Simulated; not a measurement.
# Tl⁴⁺ in [Xe] 4f14 5d9: an all-electron calculation

Aim: the levels, the sizes of the orbitals and the parts of the energy of the thallium ion Tl4+.

Method: scalar-relativistic Kohn-Sham, XLYP, spin-polarised, spherical densities, point nucleus; open shells are filled with parallel spins first. Code: a radial shooting solver on a logarithmic mesh, Libxc functionals.

**Measured values to compare with.**

NIST reports: ionisation energy of Tl⁴⁺ 62.6 ± 0.4 eV.

How close the calculation comes is told below.

## Step 1: What is computed

```
element       : thallium (Z = 81)
charge        : +4
electrons     : 77
configuration : [Xe] 4f14 5d9
```

Outer shells as boxes (Hund's rule):

Tl⁴⁺
```
[Xe] core
4f [↑↓][↑↓][↑↓][↑↓][↑↓][↑↓][↑↓]
5d [↑↓][↑↓][↑↓][↑↓][↑ ]
```

In the logs a row gives level, spin channel, occupation and eigenvalue; Etot, Ekin, Encl (electron-nucleus), Eh (Hartree) and Exc are energies, all in hartree; err is the last residual, it the number of iterations.

## Step 2: The calculation

The run's settings:

```text
Z 81
configuration [Xe] 4f14 5d9 6s0 6p0 5f0 6d0
relativity scalar-relativistic
functional xlyp
spin polarised
nucleus point
c 137.035999084
```

The run is started by

```console
$ python run_ks.py task.json out
```

All runs below come from this command, one after another.

Standard output:

```text
1s      1   1.0000       -3149.37728518
2s      1   1.0000        -562.14649278
2p      1   3.0000        -483.64172872
3s      1   1.0000        -135.47348105
3p      1   3.0000        -112.88619542
3d      1   5.0000         -89.51248180
4s      1   1.0000         -31.55434985
4p      1   3.0000         -24.15204848
4d      1   5.0000         -15.48509224
4f      1   7.0000          -5.89409768
5s      1   1.0000          -6.51202744
5p      1   3.0000          -4.48061747
5d      1   5.0000          -2.19260553
6s      1   0.0000          -1.74188341
6p      1   0.0000          -1.30638032
5f      1   0.0000          -0.69547642
6d      1   0.0000          -0.82109882
1s      2   1.0000       -3149.37729661
2s      2   1.0000        -562.14288000
2p      2   3.0000        -483.63875549
3s      2   1.0000        -135.47205586
3p      2   3.0000        -112.88461006
3d      2   5.0000         -89.50981938
4s      2   1.0000         -31.55077364
4p      2   3.0000         -24.14872502
4d      2   5.0000         -15.48126220
4f      2   7.0000          -5.88909740
5s      2   1.0000          -6.49049385
5p      2   3.0000          -4.45491072
5d      2   4.0000          -2.16539237
6s      2   0.0000          -1.72718708
6p      2   0.0000          -1.29720466
5f      2   0.0000          -0.68738919
6d      2   0.0000          -0.81684558
Etot -20244.11178384572
Ekin 22811.44779536521
Encl -50363.05731627633
Eh 7686.481852420793
Exc -378.984115355393
err 1.5594390785499927e-09
it 15
```

Run time: 0.45 s. Hardware: 1 thread of Arm Neoverse N1, shared host; peak memory 0.23 GiB.

Residual by iteration: 2.6e+01, 1.2e+01, 1.2e+00, 1.4e+00, 4.1e-02, 2.6e-02, 1.8e-02, 2.6e-03, 2.1e-05, 1.0e-05, 7.7e-06, 8.2e-07, 1.8e-08, 1.6e-09, 1.6e-09.

## Step 3: Shells

Sizes of the orbitals, from the radial functions (bohr):

```
  level  occupation  energy (eV)      <r>  outermost maximum (interpolated)  90 % within  nodes
1s down           1       -85699  0.01631                            0.0100       0.0299      0
  1s up           1       -85699  0.01631                            0.0100       0.0299      0
  2s up           1     -15296.8  0.06873                            0.0581        0.107      1
2s down           1     -15296.7  0.06873                            0.0581        0.107      1
  2p up           3     -13160.6  0.06234                            0.0483        0.102      0
2p down           3     -13160.5  0.06234                            0.0483        0.102      0
  3s up           1      -3686.4   0.1775                             0.164        0.260      2
3s down           1      -3686.4   0.1775                             0.164        0.260      2
  3p up           3      -3071.8   0.1793                             0.164        0.268      1
3p down           3      -3071.7   0.1793                             0.164        0.268      1
  3d up           5      -2435.8   0.1624                             0.133        0.252      0
3d down           5      -2435.7   0.1624                             0.133        0.252      0
  4s up           1      -858.64   0.3916                             0.369        0.561      3
4s down           1      -858.54   0.3916                             0.369        0.561      3
  4p up           3      -657.21   0.4176                             0.389        0.605      2
4p down           3      -657.12   0.4176                             0.389        0.605      2
  4d up           5      -421.37   0.4398                             0.395        0.655      1
4d down           5      -421.27   0.4397                             0.395        0.655      1
  5s up           1      -177.20   0.8744                             0.807         1.25      4
5s down           1      -176.62   0.8736                             0.806         1.24      4
  4f up           7      -160.39   0.4675                             0.358        0.745      0
4f down           7      -160.25   0.4672                             0.358        0.744      0
  5p up           3      -121.92   0.9995                             0.903         1.44      3
5p down           3      -121.22   0.9988                             0.902         1.44      3
  5d up           5      -59.664    1.300                              1.10         1.94      2
5d down           4      -58.923    1.303                              1.10         1.95      2
  6s up           0      -47.399    2.077                              1.89         2.95      5
6s down           0      -46.999    2.087                              1.90         2.97      5
  6p up           0      -35.548    2.490                              2.28         3.53      4
6p down           0      -35.299    2.502                              2.29         3.55      4
```

The radial density on a logarithmic grid:

```
r (bohr)  4πr²ρ (e/bohr)
0.000618           5.765
0.000960           11.08
 0.00149           20.63
 0.00233           36.97
 0.00362           60.79
 0.00562           89.09
 0.00873           110.2
  0.0136           109.9
  0.0212           100.0
  0.0330           123.8
  0.0512           153.1
  0.0795           123.3
   0.123           138.2
   0.192           109.4
   0.300           86.63
   0.466           73.96
   0.723           28.17
    1.12           17.78
    1.74           4.530
    2.73          0.3092
```

Electron localisation function: r (bohr), ELF and a bar.

```
 0.000618  1.00 ##############################
 0.000960  1.00 ##############################
  0.00149  1.00 ##############################
  0.00233  1.00 ##############################
  0.00362  1.00 ##############################
  0.00562  0.99 ##############################
  0.00873  0.97 #############################
   0.0136  0.77 #######################
   0.0212  0.35 ###########
   0.0330  0.52 ################
   0.0512  0.74 ######################
   0.0795  0.39 ############
    0.123  0.60 ##################
    0.192  0.55 ################
    0.300  0.48 ##############
    0.466  0.66 ####################
    0.723  0.33 ##########
     1.12  0.68 ####################
     1.74  0.34 ##########
     2.73  0.02 #
```

Slater integrals of the outer shells (eV):

```
integral  shells   value
      F0  5d, 5d  18.882
      F2  5d, 5d   9.933
      F4  5d, 5d   6.646
      F0  5d, 5p  21.083
      F2  5d, 5p  10.677
      G1  5d, 5p  12.997
      G3  5d, 5p   8.097
      F0  5d, 4f  24.242
      F2  5d, 4f   5.890
      F4  5d, 4f   2.769
```

X-ray form factor f at sin θ/λ (1/Å): 0.05: 76.38, 0.15: 71.89, 0.25: 64.89, 0.4: 54.18, 0.6: 43.37, 1: 29.65, 1.5: 19.61.

## Step 4: Results

| quantity | value |
| --- | --- |
| total energy | -20244.1118 hartree |
| exchange-correlation share of it | 1.87 % |
| −T/E | 1.1268 |
| highest occupied level | 5d down, -58.923 eV |
| most extended occupied level | 5d down, <r> = 1.30 bohr |
| radius at density 0.001 e/bohr³ | 3.06 bohr |
| maxima of the radial density | 4 |
| ionisation energy, NIST | 62.6 (exp.) eV |

**Reading.** The radial density shows 4 maxima for 5 occupied principal shells; where shells overlap, one shows as a shoulder or not at all. Relativity lifts −T/E to 1.127. The top level binds by 58.923 eV, 94 % of the NIST ionisation energy of 62.6 eV. Open shells are spherical and high-spin; term and fine-structure splittings are not resolved. Spin-orbit splitting is averaged out at the scalar-relativistic level.
